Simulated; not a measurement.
# SiICl2 radical: Born-Oppenheimer dynamics

Aim: follow SiICl2 radical for 20 steps with a Langevin thermostat (1000 K) and see how far bonds stretch and how energy moves between motion and potential.

Computed with an electronic-structure code, Gaussian basis. Level: r2SCAN/def2-SVP.

1 further run of the same task is left out (for a known fault of the program). Runs told in other sessions of the task aren't counted.

## (1) The relaxed structure

The geometry comes from an earlier relaxation with PBE0-D4 in a triple-zeta def2 set; it is a stationary point. I takes the def2 core potential; no spin-orbit term is included.

SMILES `Cl[Si](Cl)I`, 4 atoms, charge 0, spin multiplicity 2.

Atoms are counted from 1 here; the program's logs count them from 0.

Bond lengths: Cl1–Si2 2.047 Å, Si2–Cl3 2.047 Å, Si2–I4 2.437 Å. Angles: Cl1–Si2–Cl3 108.4°, Cl1–Si2–I4 110.5°, Cl3–Si2–I4 110.5°.

Coordinates:

```xyz
4

Cl   -0.6003   -0.3341    1.8514
Si   -0.1465   -0.5146   -0.1369
Cl    1.8908   -0.5569   -0.3352
I    -1.0885    1.3453   -1.3996
```

## (2) Dynamics

in.yaml reads:

```yaml
crystal:
  periodic: [false, false, false]
  atoms:
    - {symbol: Cl, position_ang: [-0.600282, -0.334081, 1.851372]}
    - {symbol: Si, position_ang: [-0.146477, -0.514635, -0.136859]}
    - {symbol: Cl, position_ang: [1.890796, -0.556855, -0.335200]}
    - {symbol: I, position_ang: [-1.088537, 1.345269, -1.399614]}
basis:
  gaussian: {orbitals: def2-SVP}
magnetization: {spin_polarized: true, initial_magnetization: 1}
hamiltonian: {xc: {name: r2SCAN}}
md: {timestep: 0.5 fs, n_steps: 20, ensemble: nvt_langevin, temperature: 1000, initial_velocities: maxwell_boltzmann, friction: 0.01, seed: 150}
```

Started as:

```sh
> dft run in.yaml --threads 4 --pin off --events-out ev --progress --plain --max-ram 10444MiB
```

The program printed:

```text
Functional definition: r2SCAN
  name "r2SCAN"
  cite "Furness, Kaplan, Ning, Perdew & Sun, J. Phys. Chem. Lett. 11, 8208 (2020) doi:10.1021/acs.jpclett.0c02405"
  cite "Furness, Kaplan, Ning, Perdew & Sun, J. Phys. Chem. Lett. 11, 9248 (2020) doi:10.1021/acs.jpclett.0c03077"
  parent r2scan
  parameter k0 = 0.174
  parameter k1 = 0.065
  parameter a1 = 4.9479
  exchange = r2scan_x(k0 = k0, k1 = k1, a1 = a1)
  correlation = r2scan_c
902 factors; their error is unknown
mean field evaluation 1: about -41016.6644 eV, gradient 7.8e0 eV
mean field evaluation 2: about -41016.5752 eV, gradient 9.1e0 eV
mean field evaluation 4: about -41017.0323 eV, gradient 4.8e-1 eV
mean field evaluation 8: about -41016.9775 eV, gradient 1.5e-2 eV
mean field evaluation 16: about -41016.9775 eV, gradient 2.1e-5 eV
mean field -41016.97754807 eV, -1507.3461225856 hartree, gradient 2.1e-5 eV, S^2 0.753454; 0 other end points of the search recorded, 0 dependent functions left out
the calculation of the forces begins
reference -41016.97755589 eV, -1507.3461228729 hartree; 37, 36 occupied and 43, 44 virtual orbitals, 902 factors
md step     0: t =     0.00 fs  T =   750.0 K  F+E_penalty+E_count = -41016.97754807 eV  E_kin = 0.387780 eV  (31 SCF iters)
these checks for a lower state are left out or cut short: starts, cluster_reference, orbital_swaps, neighbouring_geometries, increment
902 factors; their error is unknown
mean field -41016.97543750 eV, -1507.3460450237 hartree, gradient 2.1e-5 eV, S^2 0.753434; 0 other end points of the search recorded, 0 dependent functions left out
the calculation of the forces begins
reference -41016.97544532 eV, -1507.3460453110 hartree; 37, 36 occupied and 43, 44 virtual orbitals, 902 factors
md step     1: t =     0.50 fs  T =   778.2 K  F+E_penalty+E_count = -41016.97543750 eV  E_kin = 0.402349 eV  (33 SCF iters)
these checks for a lower state are left out or cut short: starts, cluster_reference, orbital_swaps, neighbouring_geometries, increment
902 factors; their error is unknown
mean field -41016.97237385 eV, -1507.3459324367 hartree, gradient 2.1e-5 eV, S^2 0.753416; 0 other end points of the search recorded, 0 dependent functions left out
the calculation of the forces begins
reference -41016.97238167 eV, -1507.3459327239 hartree; 37, 36 occupied and 43, 44 virtual orbitals, 902 factors
md step     2: t =     1.00 fs  T =   748.2 K  F+E_penalty+E_count = -41016.97237385 eV  E_kin = 0.386863 eV  (33 SCF iters)
these checks for a lower state are left out or cut short: starts, cluster_reference, orbital_swaps, neighbouring_geometries, increment
902 factors; their error is unknown
mean field evaluation 32: about -41017.0249 eV, gradient 3.7e-4 eV
mean field -41016.96818656 eV, -1507.3457785565 hartree, gradient 2.2e-5 eV, S^2 0.753398; 0 other end points of the search recorded, 0 dependent functions left out
the calculation of the forces begins
reference -41016.96819438 eV, -1507.3457788438 hartree; 37, 36 occupied and 43, 44 virtual orbitals, 902 factors
md step     3: t =     1.50 fs  T =   736.5 K  F+E_penalty+E_count = -41016.96818656 eV  E_kin = 0.380794 eV  (33 SCF iters)
these checks for a lower state are left out or cut short: starts, cluster_reference, orbital_swaps, neighbouring_geometries, increment
902 factors; their error is unknown
mean field -41016.96310801 eV, -1507.3455919232 hartree, gradient 2.3e-5 eV, S^2 0.753381; 0 other end points of the search recorded, 0 dependent functions left out
the calculation of the forces begins
reference -41016.96311583 eV, -1507.3455922104 hartree; 37, 36 occupied and 43, 44 virtual orbitals, 902 factors
md step     4: t =     2.00 fs  T =   690.8 K  F+E_penalty+E_count = -41016.96310801 eV  E_kin = 0.357156 eV  (33 SCF iters)
these checks for a lower state are left out or cut short: starts, cluster_reference, orbital_swaps, neighbouring_geometries, increment
902 factors; their error is unknown
mean field -41016.95738753 eV, -1507.3453816995 hartree, gradient 2.4e-5 eV, S^2 0.753366; 0 other end points of the search recorded, 0 dependent functions left out
the calculation of the forces begins
reference -41016.95739535 eV, -1507.3453819867 hartree; 37, 36 occupied and 43, 44 virtual orbitals, 902 factors
md step     5: t =     2.50 fs  T =   716.6 K  F+E_penalty+E_count = -41016.95738753 eV  E_kin = 0.370532 eV  (34 SCF iters)
these checks for a lower state are left out or cut short: starts, cluster_reference, orbital_swaps, neighbouring_geometries, increment
902 factors; their error is unknown
mean field -41016.95126819 eV, -1507.3451568177 hartree, gradient 2.5e-5 eV, S^2 0.753350; 0 other end points of the search recorded, 0 dependent functions left out
the calculation of the forces begins
reference -41016.95127600 eV, -1507.3451571049 hartree; 37, 36 occupied and 43, 44 virtual orbitals, 902 factors
md step     6: t =     3.00 fs  T =   579.0 K  F+E_penalty+E_count = -41016.95126819 eV  E_kin = 0.299351 eV  (34 SCF iters)
these checks for a lower state are left out or cut short: starts, cluster_reference, orbital_swaps, neighbouring_geometries, increment
902 factors; their error is unknown
mean field evaluation 64: about -41016.9450 eV, gradient 2.6e-5 eV
mean field -41016.94502226 eV, -1507.3449272840 hartree, gradient 2.7e-5 eV, S^2 0.753335; 0 other end points of the search recorded, 0 dependent functions left out
the calculation of the forces begins
reference -41016.94503007 eV, -1507.3449275711 hartree; 37, 36 occupied and 43, 44 virtual orbitals, 902 factors
md step     7: t =     3.50 fs  T =   559.8 K  F+E_penalty+E_count = -41016.94502226 eV  E_kin = 0.289452 eV  (33 SCF iters)
these checks for a lower state are left out or cut short: starts, cluster_reference, orbital_swaps, neighbouring_geometries, increment
902 factors; their error is unknown
mean field -41016.93847010 eV, -1507.3446864967 hartree, gradient 1.2e-5 eV, S^2 0.753320; 0 other end points of the search recorded, 0 dependent functions left out
the calculation of the forces begins
reference -41016.93847791 eV, -1507.3446867837 hartree; 37, 36 occupied and 43, 44 virtual orbitals, 902 factors
md step     8: t =     4.00 fs  T =   506.4 K  F+E_penalty+E_count = -41016.93847010 eV  E_kin = 0.261823 eV  (35 SCF iters)
these checks for a lower state are left out or cut short: starts, cluster_reference, orbital_swaps, neighbouring_geometries, increment
902 factors; their error is unknown
mean field -41016.93187756 eV, -1507.3444442253 hartree, gradient 1.8e-5 eV, S^2 0.753306; 0 other end points of the search recorded, 0 dependent functions left out
the calculation of the forces begins
reference -41016.93188537 eV, -1507.3444445123 hartree; 37, 36 occupied and 43, 44 virtual orbitals, 902 factors
md step     9: t =     4.50 fs  T =   479.7 K  F+E_penalty+E_count = -41016.93187756 eV  E_kin = 0.248033 eV  (27 SCF iters)
these checks for a lower state are left out or cut short: starts, cluster_reference, orbital_swaps, neighbouring_geometries, increment
902 factors; their error is unknown
mean field -41016.92552545 eV, -1507.3442107895 hartree, gradient 1.6e-5 eV, S^2 0.753291; 0 other end points of the search recorded, 0 dependent functions left out
the calculation of the forces begins
reference -41016.92553326 eV, -1507.3442110765 hartree; 37, 36 occupied and 43, 44 virtual orbitals, 902 factors
md step    10: t =     5.00 fs  T =   429.6 K  F+E_penalty+E_count = -41016.92552545 eV  E_kin = 0.222102 eV  (27 SCF iters)
these checks for a lower state are left out or cut short: starts, cluster_reference, orbital_swaps, neighbouring_geometries, increment
902 factors; their error is unknown
mean field -41016.91928956 eV, -1507.3439816248 hartree, gradient 1.5e-5 eV, S^2 0.753278; 0 other end points of the search recorded, 0 dependent functions left out
the calculation of the forces begins
reference -41016.91929737 eV, -1507.3439819118 hartree; 37, 36 occupied and 43, 44 virtual orbitals, 902 factors
md step    11: t =     5.50 fs  T =   457.0 K  F+E_penalty+E_count = -41016.91928956 eV  E_kin = 0.236267 eV  (27 SCF iters)
these checks for a lower state are left out or cut short: starts, cluster_reference, orbital_swaps, neighbouring_geometries, increment
902 factors; their error is unknown
mean field evaluation 96: about -41016.9128 eV, gradient 1.5e-5 eV
mean field -41016.91278499 eV, -1507.3437425864 hartree, gradient 1.5e-5 eV, S^2 0.753266; 0 other end points of the search recorded, 0 dependent functions left out
the calculation of the forces begins
reference -41016.91279280 eV, -1507.3437428733 hartree; 37, 36 occupied and 43, 44 virtual orbitals, 902 factors
md step    12: t =     6.00 fs  T =   468.8 K  F+E_penalty+E_count = -41016.91278499 eV  E_kin = 0.242410 eV  (27 SCF iters)
these checks for a lower state are left out or cut short: starts, cluster_reference, orbital_swaps, neighbouring_geometries, increment
902 factors; their error is unknown
mean field -41016.90602788 eV, -1507.3434942672 hartree, gradient 1.6e-5 eV, S^2 0.753255; 0 other end points of the search recorded, 0 dependent functions left out
the calculation of the forces begins
reference -41016.90603569 eV, -1507.3434945541 hartree; 37, 36 occupied and 43, 44 virtual orbitals, 902 factors
md step    13: t =     6.50 fs  T =   466.5 K  F+E_penalty+E_count = -41016.90602788 eV  E_kin = 0.241218 eV  (27 SCF iters)
these checks for a lower state are left out or cut short: starts, cluster_reference, orbital_swaps, neighbouring_geometries, increment
902 factors; their error is unknown
mean field -41016.89940301 eV, -1507.3432508077 hartree, gradient 1.6e-5 eV, S^2 0.753244; 0 other end points of the search recorded, 0 dependent functions left out
the calculation of the forces begins
reference -41016.89941082 eV, -1507.3432510945 hartree; 37, 36 occupied and 43, 44 virtual orbitals, 902 factors
md step    14: t =     7.00 fs  T =   451.2 K  F+E_penalty+E_count = -41016.89940301 eV  E_kin = 0.233308 eV  (27 SCF iters)
these checks for a lower state are left out or cut short: starts, cluster_reference, orbital_swaps, neighbouring_geometries, increment
902 factors; their error is unknown
mean field -41016.89286282 eV, -1507.3430104600 hartree, gradient 1.6e-5 eV, S^2 0.753234; 0 other end points of the search recorded, 0 dependent functions left out
the calculation of the forces begins
reference -41016.89287062 eV, -1507.3430107468 hartree; 37, 36 occupied and 43, 44 virtual orbitals, 902 factors
md step    15: t =     7.50 fs  T =   499.4 K  F+E_penalty+E_count = -41016.89286282 eV  E_kin = 0.258223 eV  (27 SCF iters)
these checks for a lower state are left out or cut short: starts, cluster_reference, orbital_swaps, neighbouring_geometries, increment
902 factors; their error is unknown
mean field -41016.88598843 eV, -1507.3427578309 hartree, gradient 1.5e-5 eV, S^2 0.753222; 0 other end points of the search recorded, 0 dependent functions left out
the calculation of the forces begins
reference -41016.88599623 eV, -1507.3427581177 hartree; 37, 36 occupied and 43, 44 virtual orbitals, 902 factors
md step    16: t =     8.00 fs  T =   496.0 K  F+E_penalty+E_count = -41016.88598843 eV  E_kin = 0.256440 eV  (34 SCF iters)
these checks for a lower state are left out or cut short: starts, cluster_reference, orbital_swaps, neighbouring_geometries, increment
902 factors; their error is unknown
mean field evaluation 128: about -41016.8795 eV, gradient 1.5e-5 eV
mean field -41016.87949237 eV, -1507.3425191051 hartree, gradient 1.5e-5 eV, S^2 0.753210; 0 other end points of the search recorded, 0 dependent functions left out
the calculation of the forces begins
reference -41016.87950017 eV, -1507.3425193918 hartree; 37, 36 occupied and 43, 44 virtual orbitals, 902 factors
md step    17: t =     8.50 fs  T =   457.6 K  F+E_penalty+E_count = -41016.87949237 eV  E_kin = 0.236604 eV  (34 SCF iters)
these checks for a lower state are left out or cut short: starts, cluster_reference, orbital_swaps, neighbouring_geometries, increment
902 factors; their error is unknown
mean field -41016.87344546 eV, -1507.3422968853 hartree, gradient 1.5e-5 eV, S^2 0.753199; 0 other end points of the search recorded, 0 dependent functions left out
the calculation of the forces begins
reference -41016.87345326 eV, -1507.3422971719 hartree; 37, 36 occupied and 43, 44 virtual orbitals, 902 factors
md step    18: t =     9.00 fs  T =   435.0 K  F+E_penalty+E_count = -41016.87344546 eV  E_kin = 0.224912 eV  (27 SCF iters)
these checks for a lower state are left out or cut short: starts, cluster_reference, orbital_swaps, neighbouring_geometries, increment
902 factors; their error is unknown
mean field -41016.86702264 eV, -1507.3420608509 hartree, gradient 1.4e-5 eV, S^2 0.753187; 0 other end points of the search recorded, 0 dependent functions left out
the calculation of the forces begins
reference -41016.86703044 eV, -1507.3420611376 hartree; 37, 36 occupied and 43, 44 virtual orbitals, 902 factors
md step    19: t =     9.50 fs  T =   435.7 K  F+E_penalty+E_count = -41016.86702264 eV  E_kin = 0.225262 eV  (27 SCF iters)
these checks for a lower state are left out or cut short: starts, cluster_reference, orbital_swaps, neighbouring_geometries, increment
902 factors; their error is unknown
mean field -41016.86059040 eV, -1507.3418244705 hartree, gradient 2.6e-5 eV, S^2 0.753176; 0 other end points of the search recorded, 0 dependent functions left out
the calculation of the forces begins
reference -41016.86059820 eV, -1507.3418247571 hartree; 37, 36 occupied and 43, 44 virtual orbitals, 902 factors
902 factors; their error is unknown
mean field evaluation 160: about -41016.8606 eV, gradient 8.7e-4 eV
mean field -41016.86059040 eV, -1507.3418244705 hartree, gradient 2.6e-5 eV, S^2 0.753176; 1 other end points of the search recorded, 0 dependent functions left out
the calculation of the forces begins
reference -41016.86059820 eV, -1507.3418247571 hartree; 37, 36 occupied and 43, 44 virtual orbitals, 902 factors
md step    20: t =    10.00 fs  T =   491.6 K  F+E_penalty+E_count = -41016.86059040 eV  E_kin = 0.254171 eV  (30 SCF iters)
Total energy: -41016.86059820 eV, -1507.3418247571 hartree
Atom 0 at    -0.578608    -0.375988     1.868617 Å, force     0.019886     0.033901    -0.414687 eV/Å
Atom 1 at    -0.145942    -0.470860    -0.188866 Å, force    -1.141336    -1.010555     1.218172 eV/Å
Atom 2 at     1.837569    -0.550197    -0.363342 Å, force     1.620938    -0.041087    -0.196689 eV/Å
Atom 3 at    -1.069383     1.349547    -1.373130 Å, force    -0.499489     1.017741    -0.606797 eV/Å
Dipole moment:    -0.030649    -0.000164    -0.192598 e Å
```

Wall time 18 s (4 threads of AMD EPYC 9R45, shared host).

## (3) The trajectory

Step by step, with energies from the first frame:

| time (fs) | T (K) | potential (meV) | Si2–I4 (Å) |
| --- | --- | --- | --- |
| 0.0 | 750 | 0.0 | 2.437 |
| 0.5 | 778 | 2.1 | 2.433 |
| 1.0 | 748 | 5.2 | 2.429 |
| 1.5 | 736 | 9.4 | 2.424 |
| 2.0 | 691 | 14.4 | 2.420 |
| 2.5 | 717 | 20.2 | 2.416 |
| 3.0 | 579 | 26.3 | 2.412 |
| 3.5 | 560 | 32.5 | 2.408 |
| 4.0 | 506 | 39.1 | 2.405 |
| 4.5 | 480 | 45.7 | 2.401 |
| 5.0 | 430 | 52.0 | 2.397 |
| 5.5 | 457 | 58.3 | 2.394 |
| 6.0 | 469 | 64.8 | 2.390 |
| 6.5 | 467 | 71.5 | 2.387 |
| 7.0 | 451 | 78.1 | 2.383 |
| 7.5 | 499 | 84.7 | 2.379 |
| 8.0 | 496 | 91.6 | 2.375 |
| 8.5 | 458 | 98.1 | 2.371 |
| 9.0 | 435 | 104.1 | 2.367 |
| 9.5 | 436 | 110.5 | 2.363 |
| 10.0 | 492 | 117.0 | 2.360 |

Positions (Å) and forces (eV/Å) at 10.0 fs:

```xyz
4

Cl   -0.579   -0.376    1.869    0.020    0.034   -0.415
Si   -0.146   -0.471   -0.189   -1.141   -1.011    1.218
Cl    1.838   -0.550   -0.363    1.621   -0.041   -0.197
I    -1.069    1.350   -1.373   -0.499    1.018   -0.607
```

## (4) What came out

| quantity | value |
| --- | --- |
| length | 20 steps of 0.5 fs |
| temperature, first and last frame | 750, 492 K |
| temperature, second half | mean 463 K, from 430 to 499 K |
| swing of the potential | 117 meV |
| range of Si2–I4 | 2.360 to 2.437 Å |

The temperature starts at 750 K and ranges from 430 to 778 K; in so small a system it swings widely. The first value differs from the one set because the log counts other degrees of freedom than the draw of velocities did. Si2–I4 swings most, by 0.08 Å; no bond breaks. A run of 10 fs gives no averages.
